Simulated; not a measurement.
# C₄H₃F₇: single points with varied inputs

Aim: run C₄H₃F₇ under a spread of inputs, and see what each costs and gives.

Program: an electronic-structure code, Gaussian basis. Level of theory: the settings change from run to run. These are calculated values, not measurements.

### Step 1. The molecule

The structure was relaxed beforehand with PBE0-D4 in a triple-zeta def2 set.

14 atoms, charge 0, spin multiplicity 1.

Atoms are counted from 1 here; the program's logs count them from 0.

Bond lengths: F1–C2 1.356 Å, C2–F3 1.339 Å, C2–C4 1.538 Å, C2–H12 1.094 Å, C4–F5 1.362 Å, C4–C6 1.538 Å, C4–C9 1.533 Å, C6–F7 1.340 Å, C6–F8 1.351 Å, C6–H13 1.095 Å, C9–F10 1.343 Å, C9–F11 1.358 Å, C9–H14 1.092 Å. Angles: F1–C2–F3 107.6°, F1–C2–C4 109.1°, F1–C2–H12 108.3°, F3–C2–C4 110.0°, F3–C2–H12 109.6°, C4–C2–H12 112.2°, C2–C4–F5 108.7°, C2–C4–C6 111.1°, C2–C4–C9 109.1°, F5–C4–C6 110.0°, F5–C4–C9 107.4°, C6–C4–C9 110.4°, C4–C6–F7 109.8°, C4–C6–F8 110.6°, C4–C6–H13 110.9°, F7–C6–F8 107.9°, F7–C6–H13 109.2°, F8–C6–H13 108.3° and more.

### Step 2. r2SCANh/def2-TZVPP

This run has multiplicity 3, atoms shaken by 0.15 Å.

Input file in.yaml:

```yaml
crystal:
  periodic: [false, false, false]
  atoms:
    - {symbol: F, position_ang: [-1.852260, -0.432631, 1.682750]}
    - {symbol: C, position_ang: [-1.413133, 0.352935, 0.543458]}
    - {symbol: F, position_ang: [-1.711411, 1.556130, 0.728587]}
    - {symbol: C, position_ang: [0.185586, 0.161824, 0.227116]}
    - {symbol: F, position_ang: [0.677467, 0.497473, 1.220126]}
    - {symbol: C, position_ang: [0.666066, 0.791375, -0.778491]}
    - {symbol: F, position_ang: [1.933735, 1.059324, -1.271303]}
    - {symbol: F, position_ang: [-0.009032, 1.938707, -1.340175]}
    - {symbol: C, position_ang: [0.899876, -1.172885, 0.274957]}
    - {symbol: F, position_ang: [1.877251, -1.581870, 0.076038]}
    - {symbol: F, position_ang: [-0.134843, -1.965289, -0.597560]}
    - {symbol: H, position_ang: [-1.704005, 0.205205, -0.270058]}
    - {symbol: H, position_ang: [0.497150, 0.054266, -1.898122]}
    - {symbol: H, position_ang: [0.459086, -1.847665, 1.210050]}
basis:
  gaussian: {orbitals: def2-TZVPP}
magnetization: {spin_polarized: true, initial_magnetization: 2}
hamiltonian: {xc: {name: r2SCANh}}
```

The run is started by

```sh
> dft run in.yaml --threads 4 --pin off --events-out ev --progress --plain --max-ram 66560MiB --backend cuda --devices 0, --max-vram 37GiB
```

Log:

```text
Functional definition: r2SCANh
  name "r2SCANh"
  cite "Bursch, Neugebauer, Ehlert & Grimme, J. Chem. Phys. 156, 134105 (2022) doi:10.1063/5.0086040"
  cite "Furness, Kaplan, Ning, Perdew & Sun, J. Phys. Chem. Lett. 11, 8208 (2020) doi:10.1021/acs.jpclett.0c02405"
  cite "Furness, Kaplan, Ning, Perdew & Sun, J. Phys. Chem. Lett. 11, 9248 (2020) doi:10.1021/acs.jpclett.0c03077"
  parent r2scan
  parameter a = 0.1
  parameter k0 = 0.174
  parameter k1 = 0.065
  parameter a1 = 4.9479
  exchange = (1 - a)*r2scan_x(k0 = k0, k1 = k1, a1 = a1) + a*exact_x
  correlation = r2scan_c
1989 factors; their error is unknown
mean field evaluation 1: about -23189.7585 eV, gradient 4.3e1 eV
mean field evaluation 2: about -23178.0006 eV, gradient 6.6e1 eV
mean field evaluation 4: about -23196.2652 eV, gradient 4.8e0 eV
mean field evaluation 8: about -23196.4757 eV, gradient 5.3e-1 eV
mean field evaluation 16: about -23196.4917 eV, gradient 5.1e-2 eV
mean field -23196.49166442 eV, -852.4553455207 hartree, gradient 5.5e-5 eV, S^2 2.007856; 1 other end points of the search recorded, 0 dependent functions left out
reference -23196.49167442 eV, -852.4553458883 hartree; 46, 44 occupied and 337, 339 virtual orbitals, 1989 factors
Total energy: -23196.49167442 eV, -852.4553458883 hartree
```

Run time: 32 s. Hardware: 1 × H100 (card shared with other runs) with 4 threads of AMD EPYC 7R13, shared host; peak host memory 1 GiB.

⟨S²⟩ 2.008.

### Step 3. wB97X-V/aug-cc-pVDZ

Options: atoms shaken by 0.15 Å, the search for lower states set to full.

Input file in.yaml:

```yaml
crystal:
  periodic: [false, false, false]
  atoms:
    - {symbol: F, position_ang: [-1.890144, -0.221002, 1.391171]}
    - {symbol: C, position_ang: [-1.385228, 0.220602, 0.342436]}
    - {symbol: F, position_ang: [-1.794374, 1.499383, 0.604991]}
    - {symbol: C, position_ang: [0.138723, 0.069619, 0.141221]}
    - {symbol: F, position_ang: [0.652566, 0.720166, 1.493612]}
    - {symbol: C, position_ang: [0.673160, 0.507998, -1.123271]}
    - {symbol: F, position_ang: [2.138954, 0.647802, -1.393198]}
    - {symbol: F, position_ang: [0.050540, 2.040123, -1.361643]}
    - {symbol: C, position_ang: [0.540204, -1.509444, 0.208743]}
    - {symbol: F, position_ang: [1.820054, -1.547937, 0.139783]}
    - {symbol: F, position_ang: [-0.021136, -1.972492, -0.269276]}
    - {symbol: H, position_ang: [-1.919745, 0.219218, -0.575654]}
    - {symbol: H, position_ang: [0.246629, 0.315030, -1.890733]}
    - {symbol: H, position_ang: [0.431729, -1.463084, 1.328330]}
basis:
  gaussian: {orbitals: aug-cc-pVDZ}
hamiltonian: {xc: {name: wB97X-V}}
scf: {lower_state_search: full}
```

Same command.

Log, shortened:

```text
Functional definition: wB97X-V
  name "wB97X-V"
  cite "Mardirossian & Head-Gordon, Phys. Chem. Chem. Phys. 16, 9904 (2014) doi:10.1039/C3CP54374A"
  cite "Becke, J. Chem. Phys. 107, 8554 (1997) doi:10.1063/1.475007"
  cite "Vydrov & Van Voorhis, J. Chem. Phys. 133, 244103 (2010) doi:10.1063/1.3521275"
[...]
      + integral(e_c_pw_opposite_spin*poly(b97_u_opposite, cos0, cos1)) + vv10(b, c)
2400 factors; their error is unknown
884 factors; integrals over basis functions are off by at most 2.4e-6 eV
[...]
mean field -23189.96111492 eV, -852.2153522531 hartree, gradient 6.2e-5 eV, S^2 0.000000; 0 other end points of the search recorded, 0 dependent functions left out
reference -23189.96111130 eV, -852.2153521201 hartree; 45, 45 occupied and 235, 235 virtual orbitals, 2400 factors
Total energy: -23189.96111130 eV, -852.2153521201 hartree
```

Run time: 15 s. Hardware: 1 × H100 (card shared with other runs) with 4 threads of AMD EPYC 7R13, shared host; peak host memory 0.96 GiB.

### Step 4. PBE0/ANO-RCC-VTZP

Options: atoms shaken by 0.03 Å, a grid of angular degree 23, finite nuclei, a point charge of 1.00 e beside it, D4 dispersion, relativity set to none.

Input file in.yaml:

```yaml
crystal:
  periodic: [false, false, false]
  atoms:
    - {symbol: F, position_ang: [-1.757573, -0.447547, 1.423609]}
    - {symbol: C, position_ang: [-1.369578, 0.333329, 0.488530]}
    - {symbol: F, position_ang: [-1.638752, 1.608337, 0.810691]}
    - {symbol: C, position_ang: [0.157288, 0.149150, 0.356263]}
    - {symbol: F, position_ang: [0.807288, 0.828887, 1.363175]}
    - {symbol: C, position_ang: [0.666234, 0.768300, -1.013755]}
    - {symbol: F, position_ang: [2.010903, 1.039948, -0.980455]}
    - {symbol: F, position_ang: [0.004895, 1.896016, -1.298457]}
    - {symbol: C, position_ang: [0.559916, -1.284753, 0.345418]}
    - {symbol: F, position_ang: [1.815758, -1.496745, 0.154799]}
    - {symbol: F, position_ang: [-0.202294, -1.955786, -0.608266]}
    - {symbol: H, position_ang: [-1.858344, 0.080062, -0.505806]}
    - {symbol: H, position_ang: [0.498323, 0.091240, -1.859003]}
    - {symbol: H, position_ang: [0.293041, -1.691266, 1.366582]}
basis:
  gaussian: {orbitals: ANO-RCC-VTZP, final_grid: {core_spheres: 8, valence_spheres: 7, degree: 23}, nuclear_model: gaussian, point_charges: [{charge: 1.00, position_ang: [4.721, -0.468, -0.377]}]}
hamiltonian: {xc: {name: PBE0}, dispersion: d4, pseudopotentials: {relativity: none}}
output: {forces: true}
```

Launched as before.

Log, shortened:

```text
Functional definition: PBE0
  name "PBE0"
  cite "Adamo & Barone, J. Chem. Phys. 110, 6158 (1999) doi:10.1063/1.478522"
  cite "Perdew, Burke & Ernzerhof, Phys. Rev. Lett. 77, 3865 (1996) doi:10.1103/PhysRevLett.77.3865"
  parent pbe
[...]
2568 factors; their error is unknown
[...]
mean field -23200.30296089 eV, -852.5954080825 hartree, gradient 5.5e-5 eV, S^2 0.000000; 0 other end points of the search recorded, 0 dependent functions left out
[...]
reference -23200.30302213 eV, -852.5954103329 hartree; 45, 45 occupied and 327, 327 virtual orbitals, 2568 factors
WARN: the results are in doubt because the basis set is contracted for relativity, which is off
Total energy: -23200.58941537 eV, -852.6059350905 hartree
Atom 0 at    -1.757573    -0.447547     1.423609 Å, force    -1.421296    -1.711959     2.249623 eV/Å
Atom 1 at    -1.369578     0.333329     0.488530 Å, force     0.917577     1.176138    -3.045818 eV/Å
[...]
Atom 4 at     0.807288     0.828887     1.363175 Å, force    -0.257018    -0.716711    -0.144497 eV/Å
Atom 5 at     0.666234     0.768300    -1.013755 Å, force    -0.849219    -0.133951    -0.090498 eV/Å
Atom 6 at     2.010903     1.039948    -0.980455 Å, force    -0.206945    -0.083271     0.346883 eV/Å
Atom 7 at     0.004895     1.896016    -1.298457 Å, force     0.395281     0.137185     0.201013 eV/Å
Atom 8 at     0.559916    -1.284753     0.345418 Å, force    -4.130823    -1.600823     2.562474 eV/Å
Atom 9 at     1.815758    -1.496745     0.154799 Å, force     2.875057    -0.272335    -1.024179 eV/Å
Atom 10 at    -0.202294    -1.955786    -0.608266 Å, force     1.099462     0.742878     0.733876 eV/Å
Atom 11 at    -1.858344     0.080062    -0.505806 Å, force     0.262720     0.290911     1.133437 eV/Å
Atom 12 at     0.498323     0.091240    -1.859003 Å, force     0.064746    -0.161313     0.218335 eV/Å
Atom 13 at     0.293041    -1.691266     1.366582 Å, force     0.166298    -0.007894    -1.084540 eV/Å
Dipole moment:    -0.647455    -0.361097    -0.112665 e Å
In doubt: the basis set is contracted for relativity, which is off
```

Run time: 12 s. Hardware: 1 × H100 (card shared with other runs) with 4 threads of AMD EPYC 7R13, shared host; peak host memory 1.4 GiB.

Largest force 5.118 eV/Å, dipole 3.60 D. The log holds a warning on this run.

### Step 5. LC-wPBE/def2-TZVP

This run has coordinates scaled by 0.96, the search for lower states set to full.

Input file in.yaml:

```yaml
crystal:
  periodic: [false, false, false]
  atoms:
    - {symbol: F, position_ang: [-1.715853, -0.421905, 1.385346]}
    - {symbol: C, position_ang: [-1.291104, 0.343736, 0.422208]}
    - {symbol: F, position_ang: [-1.571602, 1.557220, 0.739278]}
    - {symbol: C, position_ang: [0.170278, 0.181619, 0.286075]}
    - {symbol: F, position_ang: [0.753926, 0.787855, 1.286782]}
    - {symbol: C, position_ang: [0.650822, 0.740346, -0.993864]}
    - {symbol: F, position_ang: [1.910896, 0.988087, -0.914435]}
    - {symbol: F, position_ang: [0.041391, 1.852611, -1.264295]}
    - {symbol: C, position_ang: [0.506471, -1.247939, 0.379988]}
    - {symbol: F, position_ang: [1.757990, -1.439903, 0.136127]}
    - {symbol: F, position_ang: [-0.180385, -1.891001, -0.522220]}
    - {symbol: H, position_ang: [-1.802539, 0.082822, -0.457102]}
    - {symbol: H, position_ang: [0.479151, 0.069045, -1.784750]}
    - {symbol: H, position_ang: [0.277982, -1.630625, 1.328510]}
basis:
  gaussian: {orbitals: def2-TZVP}
hamiltonian: {xc: {name: LC-wPBE}}
scf: {lower_state_search: full}
output: {forces: true}
```

The command is unchanged.

Log, shortened:

```text
Functional definition: LC-wPBE
  name "LC-wPBE"
  cite "Vydrov & Scuseria, J. Chem. Phys. 125, 234109 (2006) doi:10.1063/1.2409292"
  cite "Heyd & Scuseria, J. Chem. Phys. 120, 7274 (2004) doi:10.1063/1.1668634"
  cite "Ernzerhof & Perdew, J. Chem. Phys. 109, 3313 (1998) doi:10.1063/1.476928"
  cite "Perdew, Burke & Ernzerhof, Phys. Rev. Lett. 77, 3865 (1996) doi:10.1103/PhysRevLett.77.3865"
  parent pbe
[...]
1944 factors; their error is unknown
529 factors; integrals over basis functions are off by at most 8.7e-6 eV
[...]
mean field -23210.80385692 eV, -852.9813088939 hartree, gradient 3.1e-5 eV, S^2 0.000000; 0 other end points of the search recorded, 0 dependent functions left out
[...]
reference -23210.80385693 eV, -852.9813088941 hartree; 45, 45 occupied and 314, 314 virtual orbitals, 1944 factors
Total energy: -23210.80385693 eV, -852.9813088941 hartree
[...]
Atom 4 at     0.753926     0.787855     1.286782 Å, force     1.399689     1.524614     2.417559 eV/Å
Atom 5 at     0.650822     0.740346    -0.993864 Å, force    -0.609961    -1.108064    -0.088698 eV/Å
Atom 6 at     1.910896     0.988087    -0.914435 Å, force     3.360940     0.585312     0.132687 eV/Å
Atom 7 at     0.041391     1.852611    -1.264295 Å, force    -1.574425     2.779243    -0.793399 eV/Å
Atom 8 at     0.506471    -1.247939     0.379988 Å, force    -0.543465     0.358467     0.780102 eV/Å
Atom 9 at     1.757990    -1.439903     0.136127 Å, force     3.287454    -0.535695    -0.465880 eV/Å
Atom 10 at    -0.180385    -1.891001    -0.522220 Å, force    -1.747349    -1.678415    -2.096625 eV/Å
Atom 11 at    -1.802539     0.082822    -0.457102 Å, force    -0.824166    -0.463626    -1.573980 eV/Å
Atom 12 at     0.479151     0.069045    -1.784750 Å, force    -0.332141    -1.201514    -1.328282 eV/Å
Atom 13 at     0.277982    -1.630625     1.328510 Å, force    -0.405335    -0.589992     1.688173 eV/Å
Dipole moment:    -0.217116    -0.332240    -0.191997 e Å
```

Wall time 7.5 s (1 × H100 (card shared with other runs) with 4 threads of AMD EPYC 7R13, shared host); peak host memory 0.94 GiB.

Largest force 3.424 eV/Å, dipole 2.12 D.

(Continued in part 2 of 2.)
